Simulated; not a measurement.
**Pd3PtSe8: properties of a relaxed candidate**

The task, for Pd3PtSe8: see how the gap depends on the functional.

Program: an electronic-structure code. Level of theory: DFT PBE, scalar-relativistic, plane waves, PAW, unless a step names another level. These are calculated values, not measurements.

1 further run of the same task is left out (set aside as unsound or not needed).

## 1. The starting structure

It takes space group P-3m1 (No. 164, trigonal). The conventional cell has a = 3.798 Å, b = 3.798 Å, c = 20.094 Å, α = 90.00°, β = 90.00°, γ = 120.00°. Around Pd (site symmetry 3m) lie 6 Se at 2.54 to 2.55 Å. Around Pd (site symmetry -3m) lie 6 Se at 2.55 Å. Pt (site symmetry -3m) has 6 Se at 2.54 Å as nearest neighbours. Se (site symmetry 3m) is surrounded by 3 Pt at 2.54 Å. Around Se (site symmetry 3m) lie 3 Pd at 2.54 Å. Se (site symmetry 3m) has 3 Pd at 2.55 Å as nearest neighbours.

As a file:

```cif
data_structure
_symmetry_space_group_name_H-M 'P-3m1'
_symmetry_Int_Tables_number 164
_cell_length_a 3.7982
_cell_length_b 3.7982
_cell_length_c 20.0940
_cell_angle_alpha 90.000
_cell_angle_beta 90.000
_cell_angle_gamma 120.000
_cell_volume 251.05
loop_
_atom_site_label
_atom_site_type_symbol
_atom_site_symmetry_multiplicity
_atom_site_Wyckoff_symbol
_atom_site_fract_x
_atom_site_fract_y
_atom_site_fract_z
_atom_site_occupancy
Pd1 Pd 2 c 0.00000 0.00000 0.74586 1
Pd2 Pd 1 b 0.00000 0.00000 0.50000 1
Pt1 Pt 1 a 0.00000 0.00000 0.00000 1
Se1 Se 2 d 0.66667 0.33333 0.93590 1
Se2 Se 2 d 0.66667 0.33333 0.19040 1
Se3 Se 2 d 0.66667 0.33333 0.43563 1
Se4 Se 2 d 0.66667 0.33333 0.68146 1
```

It is the end of an earlier relaxation with the same method, from a generated guess; it needn't be the stable form of this composition. At a tolerance of 0.05 Å it has space group P-3m1 (No. 164); it has 20.92 Å³/atom, an uncorrected energy of -0.30 eV/atom over the elements and, on its mesh, gap none (metal).

## 2. Level of theory: r2SCAN

The input, input.yaml:

```yaml
crystal:
  lattice:
    - [3.7982310895, 0.0, 0.0]
    - [-1.8991155448, 3.2893646129, 0.0]
    - [0.0, 0.0, 20.0939756241]
  atoms:
    - { symbol: Pd, position: [0.0, 0.0, 0.7458611771] }
    - { symbol: Pd, position: [0.0, 0.0, 0.2541388229] }
    - { symbol: Pd, position: [0.0, 0.0, 0.5] }
    - { symbol: Pt, position: [0.0, 0.0, 0.0] }
    - { symbol: Se, position: [0.6666666667, 0.3333333333, 0.9358970006] }
    - { symbol: Se, position: [0.6666666667, 0.3333333333, 0.1903974818] }
    - { symbol: Se, position: [0.6666666667, 0.3333333333, 0.4356306909] }
    - { symbol: Se, position: [0.6666666667, 0.3333333333, 0.6814599378] }
    - { symbol: Se, position: [0.3333333333, 0.6666666667, 0.8096025182] }
    - { symbol: Se, position: [0.3333333333, 0.6666666667, 0.0641029994] }
    - { symbol: Se, position: [0.3333333333, 0.6666666667, 0.3185400622] }
    - { symbol: Se, position: [0.3333333333, 0.6666666667, 0.5643693091] }
basis:
  ecutwfc: 500
kpoints:
  mp_grid: { grid: [12, 12, 2] }
  band_path:
    path:
      - [[0.0, 0.0, 0.0], [0.5, 0.0, 0.0], [0.33333333, 0.33333333, 0.0], [0.0, 0.0, 0.0], [0.0, 0.0, 0.5], [0.5, 0.0, 0.5], [0.33333333, 0.33333333, 0.5], [0.0, 0.0, 0.5]]
      - [[0.5, 0.0, 0.5], [0.5, 0.0, 0.0]]
      - [[0.33333333, 0.33333333, 0.5], [0.33333333, 0.33333333, 0.0]]
    npoints: 10
hamiltonian:
  xc: r2scan
scf:
  occupations: { method: gaussian, width: 0.1 }
  n_extra_bands: 30
output:
  forces: true
  stress: true
  eigenvalues: true
  populations: true
  dos: { projected: true, de: 0.02, nscf_kmesh: { grid: [15, 15, 3] } }
  bader: false
  write_density: true
  write_potential: true
  elf: true
  volumetric_format: npy
```

Started as:

```sh
dft run input.yaml --threads 4 --pin off --max-ram 8192MiB --backend cpu --events-out ev --progress --plain --runs-dir out
```

Output:

```text
Warning: RAYON_NUM_THREADS=4 ignored (pool sized by the plan → 4); use --threads N
scf.n_extra_bands = 30 over 100 filled bands (N_el = 200.0): the run solves 130 bands
Engine: dft, x86_64-unknown-linux-gnu
Pseudopotentials: kind: paw
Pseudopotential: Pd, paw, valence charge 18, recommended cutoff 500 eV (meta_gga), Pd.paw
Pseudopotential: Pt, paw, valence charge 18, recommended cutoff 500 eV (meta_gga), Pt.paw
Pseudopotential: Se, paw, valence charge 16, recommended cutoff 500 eV (meta_gga), Se.paw
Functional definition: r2SCAN
  parameter k0 = 0.174
  parameter k1 = 0.065
  parameter a1 = 4.9479
  exchange = r2scan_x(k0 = k0, k1 = k1, a1 = a1)
  correlation = r2scan_c
Crystal: 12 atoms, lattice volume = 251.049 Å³
Basis set: ecut = 500 eV, 6289 PW (Γ), exchange–correlation on 120×120×600 points (64 copies of the dense FFT grid, shifted against one another)
Bands: 130, of which v1, the nominal top of the filled ones, is band 100 counted from 1 (99 counted from 0)
Symmetry: 12 space group operations
Space group: P-3m1 (ITA 164), of the structure as read, at distance tolerance 6.3e-5 Å
k-points: 38 of 288
Non-local potential: Pd, projectors of the file, l = 0: 2, l = 1: 2, l = 2: 2, l = 3: 1
Non-local potential: Pt, projectors of the file, l = 0: 3, l = 1: 2, l = 2: 2, l = 3: 1
Non-local potential: Se, projectors of the file, l = 0: 2, l = 1: 2, l = 2: 3, l = 3: 1
PAW form: soft (Blöchl's): semilocal exchange-correlation on the pseudo side does not see the compensation charge
PAW frozen core: Pd, regenerated for the run's functional (the file was generated under x = pbe(κ = 0.804, μ = 0.2195149727645171), c = pbe(β = 0.06672455060314922))
PAW frozen core: Pt, regenerated for the run's functional (the file was generated under x = pbe(κ = 0.804, μ = 0.2195149727645171), c = pbe(β = 0.06672455060314922))
PAW frozen core: Se, regenerated for the run's functional (the file was generated under x = pbe(κ = 0.804, μ = 0.2195149727645171), c = pbe(β = 0.06672455060314922))
PAW one-centre angular grid: Pd, 590 points (default); XC on 160 Gauss nodes
PAW one-centre angular grid: Pt, 590 points (default); XC on 160 Gauss nodes
PAW one-centre angular grid: Se, 590 points (default); XC on 160 Gauss nodes
Initial density: superposition of atomic densities (neutral atoms: chi_scale 0, normalization atom), corrected by the library's trained network
Initial wavefunctions: pseudopotential atomic-orbital guess
Functional: x = r2scan, c = r2scan; τ floored in thin density (d = 2e-4 eV/Å³)
SCF iter   1: F=—  HF=-77322.984887 eV  |F-HF|=—  |Δ(HF+E_count)|=         —  Δρ=8.40e-3  dr2=1.39e-1  dr2_τ=1.61e-1  ethr=1.77e-3  ⟨swp⟩=5.0  Hψ=17383  notcnv=0  defer=291
preconditioner: auto → LDOS  [metal: Δε(μ)=0.058 eV  Ē_g=12.050 eV  σ=0.100 eV  W_gap=0.32  n_scr=82 (ndim 8)  ℏωp=22.0 eV  f_vac=0.037  D(μ)=4.53/eV (n_scr^D=10)  β→1.0]
SCF iter   2: F=—  HF=-77323.110111 eV  |F-HF|=—  |Δ(HF+E_count)|=   1.25e-1  Δρ=2.45e-3  dr2=2.91e-2  dr2_τ=4.91e-3  ethr=6.95e-5  ⟨swp⟩=2.0  Hψ=9196  notcnv=0  defer=836
SCF iter   3: F=—  HF=-77323.101129 eV  |F-HF|=—  |Δ(HF+E_count)|=   8.98e-3  Δρ=8.84e-4  dr2=2.86e-3  dr2_τ=1.28e-4  ethr=1.46e-5  ⟨swp⟩=2.0  Hψ=8043  notcnv=0  defer=836
SCF iter   4: F=—  HF=-77323.100411 eV  |F-HF|=—  |Δ(HF+E_count)|=   7.17e-4  Δρ=2.47e-4  dr2=2.18e-4  dr2_τ=1.25e-5  ethr=1.43e-6  ⟨swp⟩=2.0  Hψ=6916  notcnv=0  defer=836
SCF iter   5: F=—  HF=-77323.100386 eV  |F-HF|=—  |Δ(HF+E_count)|=   2.58e-5  Δρ=4.15e-5  dr2=1.38e-5  dr2_τ=1.38e-6  ethr=1.09e-7  ⟨swp⟩=2.4  Hψ=6708  notcnv=0  defer=836
SCF iter   6: F=—  HF=-77323.100486 eV  |F-HF|=—  |Δ(HF+E_count)|=   1.01e-4  Δρ=1.32e-5  dr2=7.38e-7  dr2_τ=2.18e-8  ethr=6.90e-9  ⟨swp⟩=2.0  Hψ=5475  notcnv=0  defer=836
SCF iter   7: F=—  HF=-77323.100486 eV  |F-HF|=—  |Δ(HF+E_count)|=   2.35e-8  Δρ=3.85e-6  dr2=2.05e-7  dr2_τ=3.86e-9  ethr=5.00e-11  ⟨swp⟩=14.6  Hψ=38472  notcnv=0
SCF iter   8: F=-77323.100486 eV  HF=-77323.100486 eV  |F-HF|=9.95e-9  |Δ(HF+E_count)|=   1.04e-8  Δρ=1.11e-6  dr2=1.10e-8  dr2_τ=4.43e-10  ethr=5.00e-11  ⟨swp⟩=7.0  Hψ=24777  notcnv=0
SCF 1 converged in 8 iterations: F = -77323.100486 eV  dr2 = 1.10e-8
NSCF: frozen V_eff on 93 k-points
NSCF: frozen V_eff on 73 k-points
SCF converged after 8 iterations
Free energy (F): -77323.100486 eV
Harris-Foulkes:  -77323.100486 eV  (|F-HF|=9.95e-9)
Internal energy: -77323.077631 eV  (E = F + TS)
E sigma→0 (E₀):  -77323.089059 eV
Entropy (-TS):   -0.022855 eV (-1.905 meV/atom)
Fermi energy:    11.509969 eV
--- Per-component energies (eV) ---
  E_band       = -4121.128880
  E_kinetic    = 3115.691310
  E_local      = -28217.287761  (includes V_loc(G=0)·N_el)
  E_nonlocal   = -3903.256197
  E_hartree    = 13168.319370
  E_xc         = -1512.393565
  E_vxc        = -1875.243427  (∫ρ·V_xc dr)
  E_paw        = -36198.883102  (= ΣΔE_a)
  E_vpaw       = 307.832101  (= ΣTr[D̂ρ^β])
  E_aug_tail   = -0.001216  (compensation charges beyond the density's cutoff)
  E_vtau       = 114.496504  (kinetic-family band-sum trace: ∫τ·v_τ [+ j·A + Jᵃ·Aᵃ] dr)
  E_ewald      = -23759.560554
  E_core_change = -15.705916  (= ΣΔE_core)
  E_smearing   = -0.022855  (= −TS)
  E_closure    = 0.000000  (closes the sum)
  Σ components = -77323.100486   (vs F -77323.100486, Δ=0.00e0)
--- Forces (eV/Å), atoms counted from 1 ---
  atom   1  Pd     0.00000000    -0.00000000    -0.01799031
  atom   2  Pd    -0.00000000     0.00000000     0.01799031
  atom   3  Pd    -0.00000000     0.00000000     0.00000000
  atom   4  Pt     0.00000000     0.00000000     0.00000000
  atom   5  Se     0.00000000    -0.00000000     0.20213804
  atom   6  Se     0.00000000    -0.00000000     0.13640857
  atom   7  Se     0.00000000    -0.00000000     0.16600974
  atom   8  Se     0.00000000    -0.00000000     0.16574133
  atom   9  Se    -0.00000000     0.00000000    -0.13640857
  atom  10  Se    -0.00000000     0.00000000    -0.20213804
  atom  11  Se    -0.00000000     0.00000000    -0.16574133
  atom  12  Se    -0.00000000     0.00000000    -0.16600974
  max |Σ_I F_I| component: 2.78e-17 eV/Å
--- Stress (GPa, compression-positive) ---
       -2.477968      -0.000000      -0.000000
       -0.000000      -2.477968       0.000000
       -0.000000       0.000000      -0.880021
  P = ⅓ Tr σ = -1.9453 GPa (-19.453 kbar)
--- Band table (eV; the first three rows and the last of 38) ---
  k-point 0: bands = ["-89.8280", "-76.3757", "-76.3757", "-76.3176", "-43.4553", "-43.4553", "-43.3513", "-41.2721", "-41.2721", "-41.2721", "-41.2721", "-41.2152", "-41.2152", "-41.1795", "-41.1795", "-41.1273", "-37.7297", "-37.7297", "-37.7280", "-37.7280", "-37.7188", "-37.7188", "-37.7161", "-37.7161", "-37.7117", "-37.7114", "-37.5580", "-37.5580", "-37.5534", "-37.5534", "-37.5534", "-37.5534", "-37.5321", "-37.5321", "-37.5320", "-37.5320", "-37.5301", "-37.5298", "-37.5278", "-37.5278", "-37.5248", "-37.5248", "-37.5092", "-37.5092", "-37.5077", "-37.5077", "-37.4538", "-37.4538", "-37.4538", "-37.4538", "-37.4531", "-37.4531", "-37.4466", "-37.4466", "-37.4466", "-37.4466", "-4.0305", "-3.7107", "-3.5196", "-3.0251", "-2.5427", "-1.8623", "-1.7172", "-1.2109", "4.9688", "5.3749", "5.3749", "5.6632", "5.8935", "5.9326", "5.9326", "5.9485", "5.9485", "6.0098", "6.0098", "6.7933", "7.7117", "7.7117", "7.8783", "7.8783", "7.8798", "7.8798", "7.9268", "7.9268", "8.9893", "9.1149", "9.1528", "9.1993", "10.1638", "10.1995", "10.1995", "10.4057", "10.4057", "10.5765", "10.5765", "10.8594", "10.8594", "11.2217", "11.2533", "12.3916", "12.5642", "12.5642", "12.9699", "12.9699", "13.1816", "13.1816", "13.6082", "13.6082", "15.9754", "16.4355", "16.6490", "16.6654", "17.4060", "17.7577", "18.0783", "18.8286", "19.0128", "19.0128", "19.3737", "19.3737", "19.5667", "19.5667", "19.8302", "19.8302", "21.5846", "21.5846", "21.7226", "22.1754", "22.3429", "22.3429"]
  k-point 1: bands = ["-89.8280", "-76.3757", "-76.3757", "-76.3176", "-43.4553", "-43.4553", "-43.3513", "-41.2721", "-41.2721", "-41.2721", "-41.2721", "-41.2152", "-41.2152", "-41.1795", "-41.1795", "-41.1273", "-37.7297", "-37.7297", "-37.7280", "-37.7280", "-37.7188", "-37.7188", "-37.7161", "-37.7161", "-37.7117", "-37.7114", "-37.5580", "-37.5580", "-37.5534", "-37.5534", "-37.5534", "-37.5534", "-37.5321", "-37.5321", "-37.5320", "-37.5320", "-37.5301", "-37.5298", "-37.5278", "-37.5278", "-37.5248", "-37.5248", "-37.5092", "-37.5092", "-37.5077", "-37.5077", "-37.4538", "-37.4538", "-37.4538", "-37.4538", "-37.4531", "-37.4531", "-37.4466", "-37.4466", "-37.4466", "-37.4466", "-4.0248", "-3.7559", "-3.4136", "-3.1578", "-2.2556", "-2.2418", "-1.4881", "-1.2817", "5.0757", "5.3363", "5.3749", "5.3749", "5.9317", "5.9317", "5.9495", "5.9495", "6.0095", "6.0095", "6.3085", "6.5771", "7.7117", "7.7117", "7.8775", "7.8775", "7.8806", "7.8806", "7.9268", "7.9268", "9.0582", "9.0740", "9.1508", "9.2004", "10.2195", "10.2195", "10.3467", "10.3467", "10.4036", "10.5636", "10.6508", "10.6508", "10.8214", "10.8214", "11.9138", "12.1342", "12.6171", "12.6171", "12.8486", "12.8486", "13.2806", "13.2806", "13.5802", "13.5802", "16.0537", "16.2018", "16.7799", "16.9613", "17.2330", "17.4398", "18.4058", "18.7186", "19.0294", "19.0294", "19.3200", "19.3200", "19.6307", "19.6307", "19.8030", "19.8030", "21.6756", "21.6756", "21.9625", "21.9625", "22.0337", "22.2034"]
  k-point 2: bands = ["-89.8280", "-76.3757", "-76.3757", "-76.3176", "-43.4558", "-43.4554", "-43.3513", "-41.2725", "-41.2725", "-41.2722", "-41.2722", "-41.2157", "-41.2154", "-41.1795", "-41.1795", "-41.1273", "-37.7297", "-37.7296", "-37.7281", "-37.7280", "-37.7188", "-37.7187", "-37.7162", "-37.7161", "-37.7117", "-37.7114", "-37.5580", "-37.5580", "-37.5535", "-37.5534", "-37.5534", "-37.5534", "-37.5321", "-37.5320", "-37.5320", "-37.5320", "-37.5301", "-37.5298", "-37.5277", "-37.5276", "-37.5250", "-37.5249", "-37.5092", "-37.5092", "-37.5078", "-37.5077", "-37.4539", "-37.4539", "-37.4538", "-37.4538", "-37.4531", "-37.4531", "-37.4467", "-37.4467", "-37.4466", "-37.4466", "-3.9582", "-3.6456", "-3.4581", "-2.9668", "-2.5236", "-1.8659", "-1.7160", "-1.2377", "5.0525", "5.3210", "5.4217", "5.5764", "5.8001", "5.9292", "5.9671", "5.9887", "6.0518", "6.0965", "6.1920", "6.8201", "7.6030", "7.6467", "7.7952", "7.8086", "7.8274", "7.8376", "7.8595", "7.8869", "8.9664", "9.1359", "9.1617", "9.2009", "9.4474", "9.9219", "10.1519", "10.2117", "10.3033", "10.4554", "10.6229", "10.7996", "10.9053", "11.4988", "11.5613", "11.8967", "12.4951", "12.5238", "12.7694", "12.8383", "12.9437", "13.2033", "13.2443", "13.5097", "16.4332", "16.8406", "16.9660", "17.0481", "17.7123", "17.8729", "18.2094", "18.5415", "19.1375", "19.2338", "19.4713", "19.4793", "19.5336", "19.7836", "19.9668", "20.1761", "20.6331", "21.2446", "21.3845", "21.6959", "22.2798", "22.6348"]
  k-point 37: bands = ["-89.8279", "-76.3754", "-76.3754", "-76.3173", "-43.4613", "-43.4613", "-43.3506", "-41.2768", "-41.2768", "-41.2768", "-41.2768", "-41.2200", "-41.2200", "-41.1792", "-41.1792", "-41.1270", "-37.7296", "-37.7289", "-37.7289", "-37.7278", "-37.7190", "-37.7172", "-37.7172", "-37.7163", "-37.7113", "-37.7113", "-37.5579", "-37.5579", "-37.5539", "-37.5538", "-37.5531", "-37.5531", "-37.5321", "-37.5321", "-37.5316", "-37.5316", "-37.5297", "-37.5297", "-37.5282", "-37.5261", "-37.5261", "-37.5253", "-37.5089", "-37.5086", "-37.5086", "-37.5075", "-37.4543", "-37.4543", "-37.4537", "-37.4537", "-37.4529", "-37.4529", "-37.4466", "-37.4466", "-37.4463", "-37.4463", "-2.3124", "-2.3124", "-2.0203", "-2.0203", "-1.9907", "-1.9907", "-1.9371", "-1.9371", "5.0892", "5.5375", "5.5375", "5.7892", "5.7892", "5.9057", "5.9887", "5.9887", "6.1115", "6.1115", "6.2811", "6.6163", "7.1541", "7.1541", "7.3294", "7.3294", "7.4128", "7.4128", "7.4882", "7.4882", "7.9033", "7.9950", "8.0432", "8.1042", "8.1695", "8.1902", "9.0497", "9.0497", "9.0975", "9.1291", "9.1291", "9.3787", "9.6009", "9.6009", "9.6523", "9.6523", "11.6240", "11.6240", "11.8872", "11.8872", "13.1897", "13.1897", "13.2601", "13.2601", "16.6794", "17.4401", "18.7783", "19.3532", "19.8612", "19.9088", "20.0021", "20.0021", "20.0026", "20.0615", "20.3383", "20.3383", "20.8378", "20.8378", "20.9229", "20.9229", "22.2158", "22.3514", "22.4163", "22.4163", "22.6073", "22.6073"]
--- Löwdin populations: 12 sites ---
  site symbol       q [e]
     0     Pd     16.9480
     1     Pd     16.9480
     2     Pd     16.9599
     3     Pt     17.4645
     4     Se     16.1548
     5     Se     16.4307
     6     Se     16.4005
     7     Se     16.3899
     8     Se     16.4307
     9     Se     16.1548
    10     Se     16.3899
    11     Se     16.4005
  spilling = 0.004638 (of n_electrons = 200.000000)
```

Wall time 3.4 min (4 threads of Intel Xeon at 2.50GHz (Skylake/Cascade Lake), shared host); peak memory 3.1 GiB.

By site:

| atom | Löwdin electrons |
| --- | --- |
| Pd1 | 16.95 |
| Pd2 | 16.95 |
| Pd3 | 16.96 |
| Pt4 | 17.46 |
| Se5 | 16.15 |
| Se6 | 16.43 |
| Se7 | 16.40 |
| Se8 | 16.39 |
| Se9 | 16.43 |
| Se10 | 16.15 |
| Se11 | 16.39 |
| Se12 | 16.40 |

The Löwdin counts miss 0.93 of the 200 electrons, which the atomic orbitals do not span, so they are no charges.

From bands.tsv, the levels nearest the Fermi level at the path's corners, in eV from the Fermi level:

```
point  band 97  band 98  band 99  band 100  band 101  band 102  band 103  band 104
    Γ    -0.65    -0.29    -0.26      0.88      1.05      1.05      1.46      1.46
    M    -2.25    -1.87    -1.77     -0.87      0.49      0.65      1.10      1.22
    K    -2.17    -2.02    -1.68     -1.68     -0.14     -0.14      0.90      0.90
    Γ    -0.65    -0.29    -0.26      0.88      1.05      1.05      1.46      1.46
    A    -0.69    -0.69     0.40      0.62      1.11      1.11      1.34      1.34
    L    -2.32    -2.31    -1.29     -1.07      0.64      0.75      0.82      1.05
    H    -1.91    -1.91    -1.86     -1.86      0.11      0.11      0.38      0.38
    A    -0.69    -0.69     0.40      0.62      1.11      1.11      1.34      1.34
    L    -2.32    -2.31    -1.29     -1.07      0.64      0.75      0.82      1.05
    M    -2.25    -1.87    -1.77     -0.87      0.49      0.65      1.10      1.22
    H    -1.91    -1.91    -1.86     -1.86      0.11      0.11      0.38      0.38
    K    -2.17    -2.02    -1.68     -1.68     -0.14     -0.14      0.90      0.90
```

States per cell in windows of 1 eV, from dos.tsv and pdos.tsv (zero at the Fermi level):

```
from  to  total  Pd 4d  Pt 5d  Se 4p
  -7  -6   4.92   0.80   0.89   2.90
  -6  -5  14.93   5.60   1.68   7.25
  -5  -4  12.82   5.37   1.93   4.90
  -4  -3  14.24   8.30   2.24   3.28
  -3  -2  12.19   4.29   1.03   6.43
  -2  -1   9.17   1.47   0.57   6.76
  -1   0   3.47   0.40   0.11   2.79
   0   1   6.46   1.52   0.30   4.25
   1   2   9.32   1.40   0.84   6.75
   2   3   0.31   0.03   0.04   0.23
   3   4   0.00   0.00   0.00   0.00
   4   5   0.64   0.00   0.01   0.15
   5   6   3.56   0.01   0.02   0.43
```

A further 128 or so states lie below the table's range.

Density in a lattice plane of the grid's cell (edges 3.80 and 20.09 Å, at 0.000 of the third edge), which holds Pd and Pt.

Ten even steps from '0' (0.03 e/Å³) to '9' (13.62 e/Å³):
```
000000
000000
000000
000000
930003
000000
000000
000000
000000
930003
000000
000000
000000
000000
930003
000000
000000
000000
000000
830003
```
Columns run along the first of these edges and rows up along the second, over one cell in 6 and 20 even steps from the bottom left corner. Atoms in the plane (fractional): Pd at (0.00, 0.75), Pd at (0.00, 0.25), Pd at (0.00, 0.50), Pt at (0.00, 0.00).

ELF in the same plane.

Values, 12 rows by 6 columns:
```
0.14 0.16 0.49 0.63 0.49 0.16
0.08 0.14 0.50 0.64 0.50 0.14
0.24 0.54 0.17 0.16 0.17 0.54
0.11 0.17 0.54 0.65 0.54 0.16
0.09 0.15 0.52 0.64 0.52 0.15
0.23 0.54 0.17 0.15 0.17 0.54
0.09 0.15 0.52 0.64 0.52 0.15
0.11 0.16 0.54 0.65 0.54 0.17
0.24 0.54 0.17 0.16 0.17 0.54
0.08 0.14 0.50 0.64 0.50 0.14
0.14 0.16 0.49 0.63 0.49 0.16
0.66 0.62 0.23 0.13 0.23 0.62
```
Columns run along the first of these edges and rows up along the second, over one cell in 6 and 12 even steps from the bottom left corner. Atoms in the plane (fractional): Pd at (0.00, 0.75), Pd at (0.00, 0.25), Pd at (0.00, 0.50), Pt at (0.00, 0.00).

Both are smooth fields of the valence electrons: close to the nuclei they are not physical.

Maxima of ELF outside the ion cores: 0.88 beside Se, off the lines to its neighbours, 0.9 Å from Se; 0.84 in the shell around Se, 0.8 Å from Se; 0.81 on the Se–Pd line, 0.8 Å from Se.

## 3. The levels side by side

| level | gap (eV) | pressure (GPa) | CPU time | against the first |
| --- | --- | --- | --- | --- |
| PBE | 0.00 | 0.0 | 8.6 min | × 1 |
| r2SCAN | 0.00 | -1.9 | 13 min | × 1.5 |

All at the geometry relaxed with the first.

## 4. Results

```
                          quantity                 value
                      gap (r2SCAN)          none (metal)
states at the Fermi level (r2SCAN)  5.12 per eV per cell
```

What this shows: All levels find a metal. At this fixed cell r2SCAN gives -1.9 GPa, so it would relax to a smaller volume. These runs have no spin-orbit coupling; with Pt it would split and shift bands.
